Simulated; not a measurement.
# LaAl3Ag: elastic constants, part 2 of 2

This session takes LaAl3Ag and sets out to relax to small forces and stress and compute the elastic constants.

DFT PBE, scalar-relativistic, plane waves, PAW. Earlier steps stand in the parts before.

**3. Strained cells: the elastic tensor**

File input.yaml:

```yaml
crystal:
  lattice:
    - [3.1846453668, -5.4159683383, 0.0]
    - [3.1846453668, 5.4159683383, 0.0]
    - [0.0, 0.0, 6.1598382931]
  atoms:
    - { symbol: La, position: [0.2425305767, 0.7574694233, 0.25] }
    - { symbol: La, position: [0.7574694233, 0.2425305767, 0.75] }
    - { symbol: Al, position: [0.6543888687, 0.3456111313, 0.25] }
    - { symbol: Al, position: [0.3456111313, 0.6543888687, 0.75] }
    - { symbol: Al, position: [0.7227090859, 0.7227090859, 0.5] }
    - { symbol: Al, position: [0.7227090859, 0.7227090859, 0.0] }
    - { symbol: Al, position: [0.2772909141, 0.2772909141, 0.5] }
    - { symbol: Al, position: [0.2772909141, 0.2772909141, 0.0] }
    - { symbol: Ag, position: [0.8896831267, 0.1103168733, 0.25] }
    - { symbol: Ag, position: [0.1103168733, 0.8896831267, 0.75] }
basis:
  ecutwfc: 420
kpoints:
  mp_grid: { grid: [6, 6, 6] }
hamiltonian:
  xc: pbe
scf:
  occupations: { method: fermi_dirac, width: 0.15 }
output:
  forces: true
  stress: true
  eigenvalues: true
elastic:
  mode: relaxed_ion
  amplitude: 0.005
  stencil: two_point
```

Started as:

```console
> dft run input.yaml --threads 4 --pin off --max-ram 10240MiB --backend cpu --events-out ev --progress --plain --runs-dir out
```

The program printed:

```text
Warning: RAYON_NUM_THREADS=4 ignored (pool sized by the plan → 4); use --threads N
band count auto-derived: 53 (N_el = 78.0; filled up to band 39; 49 by the electrons, moments and atoms)
Engine: dft, x86_64-unknown-linux-gnu
Pseudopotentials: kind: paw
Pseudopotential: La, paw, valence charge 11, recommended cutoff 420 eV (normal), La.paw
Pseudopotential: Al, paw, valence charge 3, recommended cutoff 420 eV (normal), Al.paw
Pseudopotential: Ag, paw, valence charge 19, recommended cutoff 420 eV (normal), Ag.paw
Functional definition: PBE
  parameter kappa = 0.804
  parameter beta = 0.06672455060314922
  exchange = pbe_x(kappa = kappa, mu = beta*pi^2/3)
  correlation = pbe_c(beta = beta)
Crystal: 10 atoms, lattice volume = 212.489 Å³
Basis set: ecut = 420 eV, 4173 PW (Γ), exchange–correlation on 90×90×90 points (8 copies of the dense FFT grid, shifted against one another)
Bands: 53, of which v1, the nominal top of the filled ones, is band 39 counted from 1 (38 counted from 0)
Symmetry: 8 space group operations
Space group: Cmcm (ITA 63), of the structure as read, at distance tolerance 6.0e-5 Å
k-points: 52 of 216
Non-local potential: La, projectors of the file, l = 0: 3, l = 1: 2, l = 2: 2, l = 3: 3
Non-local potential: Al, projectors of the file, l = 0: 2, l = 1: 2, l = 2: 1
Non-local potential: Ag, projectors of the file, l = 0: 3, l = 1: 2, l = 2: 2, l = 3: 1
PAW form: soft (Blöchl's): semilocal exchange-correlation on the pseudo side does not see the compensation charge
PAW one-centre angular grid: La, 590 points (default); XC on 64 Gauss nodes
PAW one-centre angular grid: Al, 110 points (default); XC on 64 Gauss nodes
PAW one-centre angular grid: Ag, 590 points (default); XC on 64 Gauss nodes
Initial density: superposition of atomic densities (neutral atoms: chi_scale 0, normalization atom), corrected by the library's trained network
Initial wavefunctions: pseudopotential atomic-orbital guess
Functional: x = pbe(κ = 0.804, μ = 0.2195149727645171), c = pbe(β = 0.06672455060314922)
SCF iter   1: F=—  HF=-30910.866317 eV  |F-HF|=—  |Δ(HF+E_count)|=         —  Δρ=2.26e-3  dr2=2.34e-2  ethr=1.77e-3  ⟨swp⟩=6.5  Hψ=10874  notcnv=0
preconditioner: auto → Kerker (q_TF=auto, 2.309 Å⁻¹)  [metal: Δε(μ)=0.043 eV  Ē_g=8.335 eV  σ=0.150 eV  W_gap=0.07  n_scr=44 (ndim 8)  ℏωp=19.4 eV  f_vac=0.000  D(μ)=3.48/eV (n_scr^D=20)]
SCF iter   2: F=—  HF=-30910.868078 eV  |F-HF|=—  |Δ(HF+E_count)|=   1.76e-3  Δρ=1.22e-3  dr2=6.57e-3  ethr=2.99e-5  ⟨swp⟩=2.2  Hψ=4391  notcnv=0
SCF iter   3: F=—  HF=-30910.867076 eV  |F-HF|=—  |Δ(HF+E_count)|=   1.00e-3  Δρ=5.42e-4  dr2=7.61e-4  ethr=8.43e-6  ⟨swp⟩=2.2  Hψ=4519  notcnv=0
SCF iter   4: F=—  HF=-30910.866913 eV  |F-HF|=—  |Δ(HF+E_count)|=   1.63e-4  Δρ=1.40e-4  dr2=8.52e-5  ethr=9.76e-7  ⟨swp⟩=2.1  Hψ=4583  notcnv=0
SCF iter   5: F=—  HF=-30910.866909 eV  |F-HF|=—  |Δ(HF+E_count)|=   3.61e-6  Δρ=5.79e-5  dr2=8.92e-6  ethr=1.09e-7  ⟨swp⟩=2.4  Hψ=4105  notcnv=0
SCF iter   6: F=—  HF=-30910.866912 eV  |F-HF|=—  |Δ(HF+E_count)|=   2.96e-6  Δρ=9.33e-6  dr2=3.05e-7  ethr=1.14e-8  ⟨swp⟩=2.1  Hψ=3983  notcnv=0
SCF iter   7: F=—  HF=-30910.866833 eV  |F-HF|=—  |Δ(HF+E_count)|=   7.96e-5  Δρ=2.31e-6  dr2=1.29e-8  ethr=3.91e-10  ⟨swp⟩=2.3  Hψ=4434  notcnv=0
SCF iter   8: F=—  HF=-30910.866833 eV  |F-HF|=—  |Δ(HF+E_count)|=   1.27e-9  Δρ=6.10e-7  dr2=1.02e-9  ethr=1.66e-11  ⟨swp⟩=2.4  Hψ=4952  notcnv=0
SCF iter   9: F=—  HF=-30910.866833 eV  |F-HF|=—  |Δ(HF+E_count)|=  7.28e-12  Δρ=1.15e-7  dr2=5.95e-11  ethr=1.30e-12  ⟨swp⟩=3.0  Hψ=5485  notcnv=0
SCF iter  10: F=—  HF=-30910.866833 eV  |F-HF|=—  |Δ(HF+E_count)|=  4.73e-11  Δρ=2.95e-8  dr2=3.00e-12  ethr=7.63e-14 (applied; sched 1.00e-12)  ⟨swp⟩=3.0  Hψ=4867  notcnv=0
SCF iter  11: F=—  HF=-30910.866833 eV  |F-HF|=—  |Δ(HF+E_count)|=  3.27e-11  Δρ=7.18e-9  dr2=1.33e-13  ethr=3.84e-15 (applied; sched 1.00e-12)  ⟨swp⟩=3.1  Hψ=5690  notcnv=0
SCF iter  12: F=-30910.866833 eV  HF=-30910.866833 eV  |F-HF|=0.00e0  |Δ(HF+E_count)|=  2.26e-10  Δρ=1.77e-9  dr2=5.55e-15  ethr=1.00e-12  ⟨swp⟩=5.9  Hψ=10190  notcnv=0
SCF 1 converged in 12 iterations: F = -30910.866833 eV  dr2 = 5.55e-15
relax step   1: F+E_penalty+E_count = -30910.86683263 eV  Δ(F+E_penalty+E_count) = +0.000e0 eV  max|allowed force component| = 5.412e-5 eV/Å  Δτ_max = 0.0000 Å  (12 SCF iters, accepted)
[... from here on, the SCF cycles and remarks between the steps are left out, and one step in 2 is shown ...]
relax step   2: F+E_penalty+E_count = -30910.86683263 eV  Δ(F+E_penalty+E_count) = -6.112e-10 eV  max|allowed force component| = 2.160e-5 eV/Å  Δτ_max = 0.0000 Å  (8 SCF iters, accepted)
relax step   2: F+E_penalty+E_count = -30910.86496809 eV  Δ(F+E_penalty+E_count) = -3.831e-4 eV  max|allowed force component| = 9.233e-3 eV/Å  Δτ_max = 0.0066 Å  (10 SCF iters, accepted)
relax step   4: F+E_penalty+E_count = -30910.86504708 eV  Δ(F+E_penalty+E_count) = -7.388e-7 eV  max|allowed force component| = 5.469e-4 eV/Å  Δτ_max = 0.0003 Å  (8 SCF iters, accepted)
relax step   1: F+E_penalty+E_count = -30910.86468124 eV  Δ(F+E_penalty+E_count) = +0.000e0 eV  max|allowed force component| = 2.924e-2 eV/Å  Δτ_max = 0.0000 Å  (12 SCF iters, accepted)
relax step   3: F+E_penalty+E_count = -30910.86512201 eV  Δ(F+E_penalty+E_count) = -1.260e-6 eV  max|allowed force component| = 5.413e-5 eV/Å  Δτ_max = 0.0006 Å  (9 SCF iters, accepted)
relax step   1: F+E_penalty+E_count = -30910.86461447 eV  Δ(F+E_penalty+E_count) = +0.000e0 eV  max|allowed force component| = 3.968e-2 eV/Å  Δτ_max = 0.0000 Å  (12 SCF iters, accepted)
relax step   3: F+E_penalty+E_count = -30910.86501190 eV  Δ(F+E_penalty+E_count) = -5.599e-5 eV  max|allowed force component| = 7.979e-4 eV/Å  Δτ_max = 0.0040 Å  (10 SCF iters, accepted)
relax step   5: F+E_penalty+E_count = -30910.86501214 eV  Δ(F+E_penalty+E_count) = -1.245e-8 eV  max|allowed force component| = 5.498e-5 eV/Å  Δτ_max = 0.0000 Å  (7 SCF iters, accepted)
relax step   1: F+E_penalty+E_count = -30910.86468160 eV  Δ(F+E_penalty+E_count) = +0.000e0 eV  max|allowed force component| = 3.730e-2 eV/Å  Δτ_max = 0.0000 Å  (11 SCF iters, accepted)
relax step   3: F+E_penalty+E_count = -30910.86507402 eV  Δ(F+E_penalty+E_count) = -2.023e-6 eV  max|allowed force component| = 8.053e-5 eV/Å  Δτ_max = 0.0005 Å  (8 SCF iters, accepted)
relax step   1: F+E_penalty+E_count = -30910.86469379 eV  Δ(F+E_penalty+E_count) = +0.000e0 eV  max|allowed force component| = 1.620e-2 eV/Å  Δτ_max = 0.0000 Å  (12 SCF iters, accepted)
relax step   3: F+E_penalty+E_count = -30910.86487860 eV  Δ(F+E_penalty+E_count) = -2.291e-5 eV  max|allowed force component| = 2.474e-3 eV/Å  Δτ_max = 0.0022 Å  (10 SCF iters, accepted)
relax step   5: F+E_penalty+E_count = -30910.86487994 eV  Δ(F+E_penalty+E_count) = -5.209e-7 eV  max|allowed force component| = 2.846e-5 eV/Å  Δτ_max = 0.0001 Å  (8 SCF iters, accepted)
relax step   2: F+E_penalty+E_count = -30910.86492136 eV  Δ(F+E_penalty+E_count) = -1.796e-4 eV  max|allowed force component| = 5.572e-4 eV/Å  Δτ_max = 0.0051 Å  (10 SCF iters, accepted)
relax step   1: F+E_penalty+E_count = -30910.86583950 eV  Δ(F+E_penalty+E_count) = +0.000e0 eV  max|allowed force component| = 2.331e-2 eV/Å  Δτ_max = 0.0000 Å  (11 SCF iters, accepted)
relax step   3: F+E_penalty+E_count = -30910.86605212 eV  Δ(F+E_penalty+E_count) = -1.213e-5 eV  max|allowed force component| = 2.261e-3 eV/Å  Δτ_max = 0.0014 Å  (9 SCF iters, accepted)
relax step   5: F+E_penalty+E_count = -30910.86605382 eV  Δ(F+E_penalty+E_count) = -1.796e-7 eV  max|allowed force component| = 2.168e-4 eV/Å  Δτ_max = 0.0003 Å  (8 SCF iters, accepted)
relax step   1: F+E_penalty+E_count = -30910.86583950 eV  Δ(F+E_penalty+E_count) = +0.000e0 eV  max|allowed force component| = 2.331e-2 eV/Å  Δτ_max = 0.0000 Å  (11 SCF iters, accepted)
relax step   3: F+E_penalty+E_count = -30910.86605383 eV  Δ(F+E_penalty+E_count) = -1.131e-7 eV  max|allowed force component| = 3.656e-5 eV/Å  Δτ_max = 0.0001 Å  (8 SCF iters, accepted)
relax step   2: F+E_penalty+E_count = -30910.86606278 eV  Δ(F+E_penalty+E_count) = -1.703e-4 eV  max|allowed force component| = 2.947e-3 eV/Å  Δτ_max = 0.0036 Å  (9 SCF iters, accepted)
relax step   1: F+E_penalty+E_count = -30910.86589251 eV  Δ(F+E_penalty+E_count) = +0.000e0 eV  max|allowed force component| = 2.052e-2 eV/Å  Δτ_max = 0.0000 Å  (11 SCF iters, accepted)
relax step   3: F+E_penalty+E_count = -30910.86606757 eV  Δ(F+E_penalty+E_count) = -1.422e-7 eV  max|allowed force component| = 1.635e-4 eV/Å  Δτ_max = 0.0001 Å  (8 SCF iters, accepted)
relax step   1: F+E_penalty+E_count = -30910.86578387 eV  Δ(F+E_penalty+E_count) = +0.000e0 eV  max|allowed force component| = 2.425e-2 eV/Å  Δτ_max = 0.0000 Å  (11 SCF iters, accepted)
relax step   3: F+E_penalty+E_count = -30910.86603969 eV  Δ(F+E_penalty+E_count) = -1.239e-5 eV  max|allowed force component| = 1.816e-3 eV/Å  Δτ_max = 0.0019 Å  (10 SCF iters, accepted)
relax step   5: F+E_penalty+E_count = -30910.86604152 eV  Δ(F+E_penalty+E_count) = -1.826e-6 eV  max|allowed force component| = 1.519e-4 eV/Å  Δτ_max = 0.0004 Å  (9 SCF iters, accepted)
relax step   7: F+E_penalty+E_count = -30910.86604153 eV  Δ(F+E_penalty+E_count) = -7.301e-9 eV  max|allowed force component| = 3.820e-6 eV/Å  Δτ_max = 0.0000 Å  (7 SCF iters, accepted)
relax step   2: F+E_penalty+E_count = -30910.86603695 eV  Δ(F+E_penalty+E_count) = -2.531e-4 eV  max|allowed force component| = 3.572e-3 eV/Å  Δτ_max = 0.0040 Å  (10 SCF iters, accepted)
relax step   4: F+E_penalty+E_count = -30910.86604153 eV  Δ(F+E_penalty+E_count) = -1.045e-8 eV  max|allowed force component| = 1.248e-5 eV/Å  Δτ_max = 0.0000 Å  (8 SCF iters, accepted)
[... 11 lines left out ...]
SCF 69 converged in 10 iterations: F = -30910.866042 eV  dr2 = 1.06e-15
SCF converged after 10 iterations
Free energy (F): -30910.866833 eV
Harris-Foulkes:  -30910.866833 eV  (|F-HF|=3.64e-12)
Internal energy: -30910.603816 eV  (E = F + TS)
E sigma→0 (E₀):  -30910.735325 eV
Entropy (-TS):   -0.263016 eV (-26.302 meV/atom)
Fermi energy:    10.130243 eV
--- Per-component energies (eV) ---
  E_band       = -782.561296
  E_kinetic    = 1569.524369
  E_local      = -8328.177248  (includes V_loc(G=0)·N_el)
  E_nonlocal   = 406.638900
  E_hartree    = 3736.345663
  E_xc         = -886.971074
  E_vxc        = -938.984734  (∫ρ·V_xc dr)
  E_paw        = -21435.920612  (= ΣΔE_a)
  E_vpaw       = -964.254515  (= ΣTr[D̂ρ^β])
  E_aug_tail   = 0.000607  (compensation charges beyond the density's cutoff)
  E_ewald      = -5972.044421
  E_smearing   = -0.263016  (= −TS)
  E_closure    = 0.000000  (closes the sum)
  Σ components = -30910.866833   (vs F -30910.866833, Δ=0.00e0)
--- Forces (eV/Å), atoms counted from 1 ---
  atom   1  La     0.00000000    -0.00002158    -0.00000000
  atom   2  La    -0.00000000     0.00002158     0.00000000
  atom   3  Al    -0.00000000     0.00000111    -0.00000000
  atom   4  Al     0.00000000    -0.00000111     0.00000000
  atom   5  Al    -0.00000730     0.00000000     0.00000000
  atom   6  Al    -0.00000730     0.00000000    -0.00000000
  atom   7  Al     0.00000730     0.00000000    -0.00000000
  atom   8  Al     0.00000730     0.00000000     0.00000000
  atom   9  Ag     0.00000000    -0.00000625    -0.00000000
  atom  10  Ag    -0.00000000     0.00000625     0.00000000
  max |Σ_I F_I| component: 4.16e-17 eV/Å
--- Stress (GPa, compression-positive) ---
        0.002608       0.000000       0.000000
        0.000000       0.000218      -0.000000
        0.000000      -0.000000      -0.001622
  P = ⅓ Tr σ = 0.0004 GPa (0.004 kbar)
--- Band table (eV; the first three rows and the last of 52) ---
[... 4 lines left out ...]
--- Elastic constants: 6 strain directions × 2 members + reference (group order 8) ---
  dense FFT box of the reference and of every strained cell: 45×45×45
  strains applied: 11, 22, 33, 23, 13, 12; error gains: componentwise 1.00 (the most a stress slope's error grows in a printed constant), spectral 1.00 (1 for all six strains in a standard setting)
  reference relaxed by the batch: 2 steps; max|allowed force component| 5.41e-5 eV/Å at the deck's positions, 2.16e-5 at the last accepted step, 2.16e-5 by the solve of record
  largest displacement 1.6e-5 Å; the constants are those of the deck's cell at these positions:
  atoms:
    - { symbol: La, position: [0.2425290585793055, 0.7574709414206945, 0.25000000000000006] }
    - { symbol: La, position: [0.7574709414206945, 0.2425290585793055, 0.75] }
    - { symbol: Al, position: [0.6543889723275961, 0.3456110276724039, 0.25000000000000006] }
    - { symbol: Al, position: [0.3456110276724039, 0.6543889723275961, 0.75] }
    - { symbol: Al, position: [0.72270892572023, 0.72270892572023, 0.5000000000000001] }
    - { symbol: Al, position: [0.72270892572023, 0.72270892572023, 1.3776544794953587e-35] }
    - { symbol: Al, position: [0.27729107427977, 0.27729107427977, 0.5000000000000001] }
    - { symbol: Al, position: [0.27729107427977, 0.27729107427977, -3.312233110276075e-35] }
    - { symbol: Ag, position: [0.8896834308919286, 0.11031656910807142, 0.25000000000000006] }
    - { symbol: Ag, position: [0.11031656910807142, 0.8896834308919286, 0.75] }
  C = ∂σ_k/∂η_j (tension-positive GPa; Voigt order 11 22 33 23 13 12):
       106.408     70.111     57.332      0.000      0.000     -0.000
        70.116    109.002     45.294      0.000      0.000      0.000
        57.313     45.303    116.652     -0.000      0.000      0.000
         0.000      0.000     -0.000     47.425      0.000      0.000
        -0.000     -0.000      0.000      0.000     46.564     -0.000
         0.000     -0.000      0.000      0.000      0.000     48.189
  reference stress σ⁰ (GPa):     -0.003     -0.000      0.002      0.000     -0.000     -0.000
  C* (energy form; C + prestress term) asymmetry max|C*_kj − C*_jk| = 1.553e-2 GPa — a small one proves nothing (zero by symmetry where the batch's group is 432, −43m or m−3m); a large one is finite-difference/SCF noise where every solve meets its electron count
  moduli (Voigt/Reuss/Hill, GPa): K = 75.28/75.00/75.14   G = 39.06/33.83/36.45   E = 94.12   ν = 0.291
  mechanically stable: yes (min eigenvalue of sym C = 35.67 GPa)
  strain η (Voigt 11):  stress-route row diagonal C_11 = 106.41 GPa, energy-path curvature d²(F+E_count+ΔE)/dδ²/Ω₀ = 106.38 GPa
         δ    σ_11 (GPa)             F (eV)   n_scf  n_hpsi   n_pw
    -5.000e-3      -0.5428      -30910.8650472      10   50598   4156   relax 5 steps, max|allowed force component| 1.60e-6 eV/Å
     5.000e-3       0.5212      -30910.8651220      10   50757   4201   relax 4 steps, max|allowed force component| 1.43e-6 eV/Å
  strain η (Voigt 22):  stress-route row diagonal C_22 = 109.00 GPa, energy-path curvature d²(F+E_count+ΔE)/dδ²/Ω₀ = 109.00 GPa
         δ    σ_22 (GPa)             F (eV)   n_scf  n_hpsi   n_pw
    -5.000e-3      -0.5568      -30910.8650121      10   50148   4161   relax 6 steps, max|allowed force component| 2.52e-7 eV/Å
     5.000e-3       0.5333      -30910.8650740      10   50478   4205   relax 4 steps, max|allowed force component| 1.85e-6 eV/Å
  strain η (Voigt 33):  stress-route row diagonal C_33 = 116.65 GPa, energy-path curvature d²(F+E_count+ΔE)/dδ²/Ω₀ = 116.64 GPa
         δ    σ_33 (GPa)             F (eV)   n_scf  n_hpsi   n_pw
    -5.000e-3      -0.5929      -30910.8648799      10   50829   4156   relax 5 steps, max|allowed force component| 2.85e-5 eV/Å
     5.000e-3       0.5736      -30910.8649217      10   51136   4195   relax 3 steps, max|allowed force component| 3.57e-5 eV/Å
  strain η (Voigt 23):  stress-route row diagonal C_44 = 47.42 GPa, energy-path curvature d²(F+E_count+ΔE)/dδ²/Ω₀ = 47.43 GPa
         δ    σ_23 (GPa)             F (eV)   n_scf  n_hpsi   n_pw
    -5.000e-3      -0.2371      -30910.8660538      10   66724   4181   relax 6 steps, max|allowed force component| 1.27e-5 eV/Å
     5.000e-3       0.2371      -30910.8660538      10   67226   4181   relax 3 steps, max|allowed force component| 3.66e-5 eV/Å
  strain η (Voigt 13):  stress-route row diagonal C_55 = 46.56 GPa, energy-path curvature d²(F+E_count+ΔE)/dδ²/Ω₀ = 46.57 GPa
         δ    σ_13 (GPa)             F (eV)   n_scf  n_hpsi   n_pw
    -5.000e-3      -0.2328      -30910.8660676      10   66796   4181   relax 3 steps, max|allowed force component| 3.58e-5 eV/Å
     5.000e-3       0.2328      -30910.8660676      10   66518   4181   relax 4 steps, max|allowed force component| 8.54e-6 eV/Å
  strain η (Voigt 12):  stress-route row diagonal C_66 = 48.19 GPa, energy-path curvature d²(F+E_count+ΔE)/dδ²/Ω₀ = 48.19 GPa
         δ    σ_12 (GPa)             F (eV)   n_scf  n_hpsi   n_pw
    -5.000e-3      -0.2409      -30910.8660415      10   77858   4187   relax 7 steps, max|allowed force component| 3.82e-6 eV/Å
     5.000e-3       0.2409      -30910.8660415      10   77505   4187   relax 4 steps, max|allowed force component| 1.25e-5 eV/Å
```

Run time: 21 min. Hardware: 4 threads of Intel Xeon at 2.70GHz, shared host; peak memory 1.3 GiB.

What follows for a polycrystal (Hill averages; density 5.122 g/cm³):

| quantity | value |
| --- | --- |
| bulk modulus B | 75.1 GPa |
| shear modulus G | 36.4 GPa |
| B/G | 2.06 |
| universal anisotropy index | 0.78 |
| sound speeds v_l, v_t | 4915, 2667 m/s |
| Debye temperature Θ | 320 K |

Young's modulus by Cartesian direction:

| direction | E (GPa) |
| --- | --- |
| (1, 0, 0) | 53 |
| (0, 1, 0) | 62 |
| (0, 0, 1) | 85 |
| (1, 1, 0) | 111 |
| (1, 0, 1) | 97 |
| (0, 1, 1) | 87 |
| (1, 1, 1) | 117 |

**4. Outcome**

The summary covers parts 1 to 2.

```
                    quantity            value
 C11, C12, C44 (relaxed-ion)  106, 70, 47 GPa
 C33, C13, C66 (relaxed-ion)  117, 57, 48 GPa
B, G, E (Hill) (relaxed-ion)   75, 36, 94 GPa
 Poisson ratio (relaxed-ion)             0.29
           Debye temperature            320 K
```

In words: It is stable against strain: the least eigenvalue of C is 36 GPa. By Pugh's rule of thumb B/G = 2.06 (over 1.75) points to a ductile solid; Young's modulus ranges from about 53 to 118 GPa with direction. Measured Debye temperature of LaAl3Ag: 455 K (ceramic; “Ferromagnetism in orthorhombic RAgAl3 (R = Ce and Pr) compounds”, 2016, arxiv:1605.04261). This calculation gives 320 K (-29.7 %). The runs treat La without spin-orbit coupling.
